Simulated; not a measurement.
# TiNH2 (sextet): BHLYP, wB97M-V, HSE06, B2PLYP, RPA-PBE over vertical spin and charge gaps and displaced geometries, def2-SVP, part 2 of 3

Gaussian basis; def2-SVP, all electrons in the functionals, frozen cores in the correlation of double hybrids and RPA. The steps go on from the part before.

## (11) wB97M-V, displaced geometry v1

Input file in.yaml:

```yaml
crystal:
  periodic: [false, false, false]
  atoms:
    - {symbol: Ti, position_ang: [0.000317, 0.003168, -0.621935]}
    - {symbol: N, position_ang: [-0.000516, -0.012975, 1.784112]}
    - {symbol: H, position_ang: [0.047448, 0.866035, 2.356598]}
    - {symbol: H, position_ang: [-0.055329, -0.836179, 2.386401]}
basis:
  gaussian: {orbitals: def2-SVP}
magnetization: {spin_polarized: true, initial_magnetization: 5}
hamiltonian: {xc: {name: wB97M-V}}
output: {orbitals: {seedname: orbitals}}
```

The run is started by

```console
$ dft run in.yaml --threads 1 --pin off --events-out ev --progress --plain --max-ram 2393MiB
```

Standard output, shortened:

```text
Functional definition: wB97M-V
  name "wB97M-V"
  cite "Mardirossian & Head-Gordon, J. Chem. Phys. 144, 214110 (2016) doi:10.1063/1.4952647"
  cite "Becke, J. Chem. Phys. 107, 8554 (1997) doi:10.1063/1.475007"
  cite "Vydrov & Van Voorhis, J. Chem. Phys. 133, 244103 (2010) doi:10.1063/1.3521275"
  # Of w^i u^j: cxij and so on, Table III.
[...]
  gx(w, u) = 1 - cx + cx01*u + cx10*w
[...]
598 factors; integrals over basis functions are off by at most 1.2e-3 eV
135 factors; integrals over basis functions are off by at most 3.1e-4 eV
[...]
mean field -24625.57099467 eV, -904.9730422427 hartree, gradient 5.4e-6 eV, S^2 8.753284; 6 other end points of the search recorded, 0 dependent functions left out
reference -24625.57104494 eV, -904.9730440900 hartree; 18, 13 occupied and 37, 42 virtual orbitals, 598 factors
Total energy: -24625.57104494 eV, -904.9730440900 hartree
```

Wall time 2.2 min (1 thread of Arm Neoverse V2, shared host); peak memory 0.28 GiB.

From the report: ⟨S²⟩ of the determinant 8.753 (pure sextet: 8.75).

From charge 0, sextet: +2.8 kJ/mol.

## (12) wB97M-V, displaced geometry v2

Input file in.yaml:

```yaml
crystal:
  periodic: [false, false, false]
  atoms:
    - {symbol: Ti, position_ang: [0.037619, -0.000205, -0.628543]}
    - {symbol: N, position_ang: [-0.127255, 0.008169, 1.800250]}
    - {symbol: H, position_ang: [-0.050634, 0.795445, 2.407170]}
    - {symbol: H, position_ang: [0.032474, -0.899225, 2.425384]}
basis:
  gaussian: {orbitals: def2-SVP}
magnetization: {spin_polarized: true, initial_magnetization: 5}
hamiltonian: {xc: {name: wB97M-V}}
output: {orbitals: {seedname: orbitals}}
```

Same command.

Standard output, shortened:

```text
Functional definition: wB97M-V
  name "wB97M-V"
  cite "Mardirossian & Head-Gordon, J. Chem. Phys. 144, 214110 (2016) doi:10.1063/1.4952647"
  cite "Becke, J. Chem. Phys. 107, 8554 (1997) doi:10.1063/1.475007"
  cite "Vydrov & Van Voorhis, J. Chem. Phys. 133, 244103 (2010) doi:10.1063/1.3521275"
  # Of w^i u^j: cxij and so on, Table III.
[...]
  gx(w, u) = 1 - cx + cx01*u + cx10*w
[...]
598 factors; integrals over basis functions are off by at most 1.2e-3 eV
135 factors; integrals over basis functions are off by at most 3.1e-4 eV
[...]
mean field -24625.43765505 eV, -904.9681421019 hartree, gradient 2.4e-6 eV, S^2 8.753487; 6 other end points of the search recorded, 0 dependent functions left out
reference -24625.43770556 eV, -904.9681439580 hartree; 18, 13 occupied and 37, 42 virtual orbitals, 598 factors
Total energy: -24625.43770556 eV, -904.9681439580 hartree
```

It took 2.4 min on 1 thread of Arm Neoverse V2, shared host; peak memory 0.28 GiB.

From the report: ⟨S²⟩ of the determinant 8.753 (pure sextet: 8.75).

From charge 0, sextet: +15.6 kJ/mol.

## (13) HSE06, charge 0, sextet

Input file in.yaml:

```yaml
crystal:
  periodic: [false, false, false]
  atoms:
    - {symbol: Ti, position_ang: [0.000000, 0.000000, -0.625607]}
    - {symbol: N, position_ang: [0.000000, 0.000000, 1.791593]}
    - {symbol: H, position_ang: [0.000000, 0.819700, 2.406693]}
    - {symbol: H, position_ang: [0.000000, -0.819700, 2.406693]}
basis:
  gaussian: {orbitals: def2-SVP}
magnetization: {spin_polarized: true, initial_magnetization: 5}
hamiltonian: {xc: {name: HSE06}}
```

Same command.

Standard output, shortened:

```text
Functional definition: HSE06
  name "HSE06"
  cite "Heyd, Scuseria & Ernzerhof, J. Chem. Phys. 118, 8207 (2003) doi:10.1063/1.1564060"
  cite "Krukau, Vydrov, Izmaylov & Scuseria, J. Chem. Phys. 125, 224106 (2006) doi:10.1063/1.2404663"
  cite "Heyd & Scuseria, J. Chem. Phys. 120, 7274 (2004) doi:10.1063/1.1668634"
  cite "Ernzerhof & Perdew, J. Chem. Phys. 109, 3313 (1998) doi:10.1063/1.476928"
[...]
600 factors; integrals over basis functions are off by at most 4.8e-4 eV
56 factors; integrals over basis functions are off by at most 2.6e-6 eV
[...]
mean field -24620.60669010 eV, -904.7906074148 hartree, gradient 5.2e-6 eV, S^2 8.753266; 3 other end points of the search recorded, 0 dependent functions left out
reference -24620.60674739 eV, -904.7906095200 hartree; 18, 13 occupied and 37, 42 virtual orbitals, 600 factors
Total energy: -24620.60674739 eV, -904.7906095200 hartree
```

Wall time 10 s (1 thread of Arm Neoverse V2, shared host).

From the report: ⟨S²⟩ of the determinant 8.753 (pure sextet: 8.75).

## (14) HSE06, charge 1, septet

in.yaml, as its differences from that of step 13:

```diff
@@ -9,3 +9,4 @@
   gaussian: {orbitals: def2-SVP}
-magnetization: {spin_polarized: true, initial_magnetization: 5}
+total_charge: 1
+magnetization: {spin_polarized: true, initial_magnetization: 6}
 hamiltonian: {xc: {name: HSE06}}
```

Same command.

Standard output, shortened:

```text
Functional definition: HSE06
  name "HSE06"
  cite "Heyd, Scuseria & Ernzerhof, J. Chem. Phys. 118, 8207 (2003) doi:10.1063/1.1564060"
  cite "Krukau, Vydrov, Izmaylov & Scuseria, J. Chem. Phys. 125, 224106 (2006) doi:10.1063/1.2404663"
  cite "Heyd & Scuseria, J. Chem. Phys. 120, 7274 (2004) doi:10.1063/1.1668634"
  cite "Ernzerhof & Perdew, J. Chem. Phys. 109, 3313 (1998) doi:10.1063/1.476928"
[...]
600 factors; integrals over basis functions are off by at most 4.8e-4 eV
56 factors; integrals over basis functions are off by at most 2.6e-6 eV
[...]
mean field -24607.87050440 eV, -904.3225612228 hartree, gradient 5.7e-6 eV, S^2 12.004138; 9 other end points of the search recorded, 0 dependent functions left out
reference -24607.87056515 eV, -904.3225634556 hartree; 18, 12 occupied and 37, 43 virtual orbitals, 600 factors
Total energy: -24607.87056515 eV, -904.3225634556 hartree
```

It took 20 s on 1 thread of Arm Neoverse V2, shared host.

From the report: ⟨S²⟩ of the determinant 12.004 (pure septet: 12.00).

From charge 0, sextet: +1228.9 kJ/mol.

## (15) B2PLYP, charge 0, sextet

in.yaml, as its differences from that of step 14:

```diff
@@ -9,4 +9,4 @@
   gaussian: {orbitals: def2-SVP}
-total_charge: 1
-magnetization: {spin_polarized: true, initial_magnetization: 6}
-hamiltonian: {xc: {name: HSE06}}
+magnetization: {spin_polarized: true, initial_magnetization: 5}
+hamiltonian: {xc: {name: B2PLYP}}
+correlation: {electrons: outside_noble_gas}
```

Same command.

Standard output, shortened:

```text
Functional definition: B2PLYP
  name "B2PLYP"
  cite "Grimme, J. Chem. Phys. 124, 034108 (2006) doi:10.1063/1.2148954"
  cite "Becke, Phys. Rev. A 38, 3098 (1988) doi:10.1103/PhysRevA.38.3098"
  cite "Lee, Yang & Parr, Phys. Rev. B 37, 785 (1988) doi:10.1103/PhysRevB.37.785"
[...]
600 factors; integrals over basis functions are off by at most 4.8e-4 eV
[...]
mean field -24617.88086274 eV, -904.6904351066 hartree, gradient 7.3e-10 eV, S^2 8.754946; 10 other end points of the search recorded, 0 dependent functions left out
10 core orbitals not correlated: weight in the atoms' cores, before any rotation towards them, 0.999 or more for the frozen orbitals, at most 0.001 for the correlated occupied ones
reference -24617.88099939 eV, -904.6904401284 hartree; 8, 3 occupied and 37, 42 virtual orbitals, 600 factors
second order -5.56957042 eV of doubles, -0.00000000 eV of singles
Total energy: -24619.38478340 eV, -904.7457031716 hartree
```

Run time: 40 s. Hardware: 1 thread of Arm Neoverse V2, shared host.

From the report: ⟨S²⟩ of the determinant 8.755 (pure sextet: 8.75).

## (16) B2PLYP, charge 0, quartet

in.yaml, as its differences from that of step 15:

```diff
@@ -9,3 +9,3 @@
   gaussian: {orbitals: def2-SVP}
-magnetization: {spin_polarized: true, initial_magnetization: 5}
+magnetization: {spin_polarized: true, initial_magnetization: 3}
 hamiltonian: {xc: {name: B2PLYP}}
```

Same command.

Standard output, shortened:

```text
Functional definition: B2PLYP
  name "B2PLYP"
  cite "Grimme, J. Chem. Phys. 124, 034108 (2006) doi:10.1063/1.2148954"
  cite "Becke, Phys. Rev. A 38, 3098 (1988) doi:10.1103/PhysRevA.38.3098"
  cite "Lee, Yang & Parr, Phys. Rev. B 37, 785 (1988) doi:10.1103/PhysRevB.37.785"
[...]
600 factors; integrals over basis functions are off by at most 4.8e-4 eV
[...]
mean field -24619.95541874 eV, -904.7666736337 hartree, gradient 1.9e-9 eV, S^2 3.755344; 8 other end points of the search recorded, 0 dependent functions left out
10 core orbitals not correlated: weight in the atoms' cores, before any rotation towards them, 1.000 or more for the frozen orbitals, at most 0.000 for the correlated occupied ones
reference -24619.95556021 eV, -904.7666788326 hartree; 7, 4 occupied and 38, 41 virtual orbitals, 600 factors
second order -7.12918478 eV of doubles, -0.00000000 eV of singles
Total energy: -24621.88044010 eV, -904.8374168638 hartree
```

Run time: 32 s. Hardware: 1 thread of Arm Neoverse V2, shared host.

From the report: ⟨S²⟩ of the determinant 3.755 (pure quartet: 3.75).

From charge 0, sextet: -240.8 kJ/mol.

## (17) B2PLYP, charge 0, octet

in.yaml, as its differences from that of step 16:

```diff
@@ -9,3 +9,3 @@
   gaussian: {orbitals: def2-SVP}
-magnetization: {spin_polarized: true, initial_magnetization: 3}
+magnetization: {spin_polarized: true, initial_magnetization: 7}
 hamiltonian: {xc: {name: B2PLYP}}
```

Same command.

Standard output, shortened:

```text
Functional definition: B2PLYP
  name "B2PLYP"
  cite "Grimme, J. Chem. Phys. 124, 034108 (2006) doi:10.1063/1.2148954"
  cite "Becke, Phys. Rev. A 38, 3098 (1988) doi:10.1103/PhysRevA.38.3098"
  cite "Lee, Yang & Parr, Phys. Rev. B 37, 785 (1988) doi:10.1103/PhysRevB.37.785"
[...]
600 factors; integrals over basis functions are off by at most 4.8e-4 eV
[...]
mean field -24609.02392012 eV, -904.3649484689 hartree, gradient 4.0e-10 eV, S^2 15.754348; 9 other end points of the search recorded, 0 dependent functions left out
10 core orbitals not correlated: weight in the atoms' cores, before any rotation towards them, 0.998 or more for the frozen orbitals, at most 0.001 for the correlated occupied ones
reference -24609.02406286 eV, -904.3649537147 hartree; 9, 2 occupied and 36, 43 virtual orbitals, 600 factors
second order -4.66261250 eV of doubles, -0.00000000 eV of singles
Total energy: -24610.28296824 eV, -904.4112176339 hartree
```

Run time: 34 s. Hardware: 1 thread of Arm Neoverse V2, shared host.

From the report: ⟨S²⟩ of the determinant 15.754 (pure octet: 15.75).

From charge 0, sextet: +878.2 kJ/mol.

## (18) B2PLYP, charge 1, quintet

in.yaml, as its differences from that of step 17:

```diff
@@ -9,3 +9,4 @@
   gaussian: {orbitals: def2-SVP}
-magnetization: {spin_polarized: true, initial_magnetization: 7}
+total_charge: 1
+magnetization: {spin_polarized: true, initial_magnetization: 4}
 hamiltonian: {xc: {name: B2PLYP}}
```

Same command.

Standard output, shortened:

```text
Functional definition: B2PLYP
  name "B2PLYP"
  cite "Grimme, J. Chem. Phys. 124, 034108 (2006) doi:10.1063/1.2148954"
  cite "Becke, Phys. Rev. A 38, 3098 (1988) doi:10.1103/PhysRevA.38.3098"
  cite "Lee, Yang & Parr, Phys. Rev. B 37, 785 (1988) doi:10.1103/PhysRevB.37.785"
[...]
600 factors; integrals over basis functions are off by at most 4.8e-4 eV
[...]
mean field -24613.81359457 eV, -904.5409657583 hartree, gradient 1.8e-11 eV, S^2 6.005282; 10 other end points of the search recorded, 0 dependent functions left out
10 core orbitals not correlated: weight in the atoms' cores, before any rotation towards them, 1.000 or more for the frozen orbitals, at most 0.000 for the correlated occupied ones
reference -24613.81371876 eV, -904.5409703223 hartree; 7, 3 occupied and 38, 42 virtual orbitals, 600 factors
second order -5.24555180 eV of doubles, -0.00000000 eV of singles
Total energy: -24615.23001775 eV, -904.5930183500 hartree
```

Run time: 65 s. Hardware: 1 thread of Arm Neoverse V2, shared host.

From the report: ⟨S²⟩ of the determinant 6.005 (pure quintet: 6.00).

From charge 0, sextet: +400.9 kJ/mol.

## (19) B2PLYP, charge 1, septet

in.yaml, as its differences from that of step 18:

```diff
@@ -10,3 +10,3 @@
 total_charge: 1
-magnetization: {spin_polarized: true, initial_magnetization: 4}
+magnetization: {spin_polarized: true, initial_magnetization: 6}
 hamiltonian: {xc: {name: B2PLYP}}
```

Launched as before.

Standard output, shortened:

```text
Functional definition: B2PLYP
  name "B2PLYP"
  cite "Grimme, J. Chem. Phys. 124, 034108 (2006) doi:10.1063/1.2148954"
  cite "Becke, Phys. Rev. A 38, 3098 (1988) doi:10.1103/PhysRevA.38.3098"
  cite "Lee, Yang & Parr, Phys. Rev. B 37, 785 (1988) doi:10.1103/PhysRevB.37.785"
[...]
600 factors; integrals over basis functions are off by at most 4.8e-4 eV
[...]
mean field -24605.46682236 eV, -904.2342275372 hartree, gradient 4.6e-10 eV, S^2 12.005934; 6 other end points of the search recorded, 0 dependent functions left out
10 core orbitals not correlated: weight in the atoms' cores, before any rotation towards them, 0.997 or more for the frozen orbitals, at most 0.002 for the correlated occupied ones
reference -24605.46696740 eV, -904.2342328675 hartree; 8, 2 occupied and 37, 43 virtual orbitals, 600 factors
second order -4.33081889 eV of doubles, -0.00000000 eV of singles
Total energy: -24606.63628850 eV, -904.2772046254 hartree
```

Run time: 18 s. Hardware: 1 thread of Arm Neoverse V2, shared host.

From the report: ⟨S²⟩ of the determinant 12.006 (pure septet: 12.00).

From charge 0, sextet: +1230.0 kJ/mol.

## (20) B2PLYP, displaced geometry v1

Input file in.yaml:

```yaml
crystal:
  periodic: [false, false, false]
  atoms:
    - {symbol: Ti, position_ang: [0.000317, 0.003168, -0.621935]}
    - {symbol: N, position_ang: [-0.000516, -0.012975, 1.784112]}
    - {symbol: H, position_ang: [0.047448, 0.866035, 2.356598]}
    - {symbol: H, position_ang: [-0.055329, -0.836179, 2.386401]}
basis:
  gaussian: {orbitals: def2-SVP}
magnetization: {spin_polarized: true, initial_magnetization: 5}
hamiltonian: {xc: {name: B2PLYP}}
correlation: {electrons: outside_noble_gas}
```

Launched as before.

Standard output, shortened:

```text
Functional definition: B2PLYP
  name "B2PLYP"
  cite "Grimme, J. Chem. Phys. 124, 034108 (2006) doi:10.1063/1.2148954"
  cite "Becke, Phys. Rev. A 38, 3098 (1988) doi:10.1103/PhysRevA.38.3098"
  cite "Lee, Yang & Parr, Phys. Rev. B 37, 785 (1988) doi:10.1103/PhysRevB.37.785"
[...]
598 factors; integrals over basis functions are off by at most 1.2e-3 eV
[...]
mean field -24617.84502019 eV, -904.6891179173 hartree, gradient 1.6e-6 eV, S^2 8.755050; 8 other end points of the search recorded, 0 dependent functions left out
10 core orbitals not correlated: weight in the atoms' cores, before any rotation towards them, 0.999 or more for the frozen orbitals, at most 0.001 for the correlated occupied ones
reference -24617.84515714 eV, -904.6891229500 hartree; 8, 3 occupied and 37, 42 virtual orbitals, 598 factors
second order -5.58955099 eV of doubles, -0.00000000 eV of singles
Total energy: -24619.35433591 eV, -904.7445842468 hartree
```

Run time: 38 s. Hardware: 1 thread of Arm Neoverse V2, shared host.

From the report: ⟨S²⟩ of the determinant 8.755 (pure sextet: 8.75).

From charge 0, sextet: +2.9 kJ/mol.

## (21) B2PLYP, displaced geometry v2

Input file in.yaml:

```yaml
crystal:
  periodic: [false, false, false]
  atoms:
    - {symbol: Ti, position_ang: [0.037619, -0.000205, -0.628543]}
    - {symbol: N, position_ang: [-0.127255, 0.008169, 1.800250]}
    - {symbol: H, position_ang: [-0.050634, 0.795445, 2.407170]}
    - {symbol: H, position_ang: [0.032474, -0.899225, 2.425384]}
basis:
  gaussian: {orbitals: def2-SVP}
magnetization: {spin_polarized: true, initial_magnetization: 5}
hamiltonian: {xc: {name: B2PLYP}}
correlation: {electrons: outside_noble_gas}
```

The command is unchanged.

Standard output, shortened:

```text
Functional definition: B2PLYP
  name "B2PLYP"
  cite "Grimme, J. Chem. Phys. 124, 034108 (2006) doi:10.1063/1.2148954"
  cite "Becke, Phys. Rev. A 38, 3098 (1988) doi:10.1103/PhysRevA.38.3098"
  cite "Lee, Yang & Parr, Phys. Rev. B 37, 785 (1988) doi:10.1103/PhysRevB.37.785"
[...]
598 factors; integrals over basis functions are off by at most 1.2e-3 eV
[...]
mean field -24617.70586530 eV, -904.6840040694 hartree, gradient 1.6e-9 eV, S^2 8.755280; 8 other end points of the search recorded, 0 dependent functions left out
10 core orbitals not correlated: weight in the atoms' cores, before any rotation towards them, 0.999 or more for the frozen orbitals, at most 0.000 for the correlated occupied ones
reference -24617.70600251 eV, -904.6840091119 hartree; 8, 3 occupied and 37, 42 virtual orbitals, 598 factors
second order -5.62832022 eV of doubles, -0.00000000 eV of singles
Total energy: -24619.22564897 eV, -904.7398550892 hartree
```

It took 39 s on 1 thread of Arm Neoverse V2, shared host.

From the report: ⟨S²⟩ of the determinant 8.755 (pure sextet: 8.75).

From charge 0, sextet: +15.4 kJ/mol.

(Part 2 of 3 ends here.)
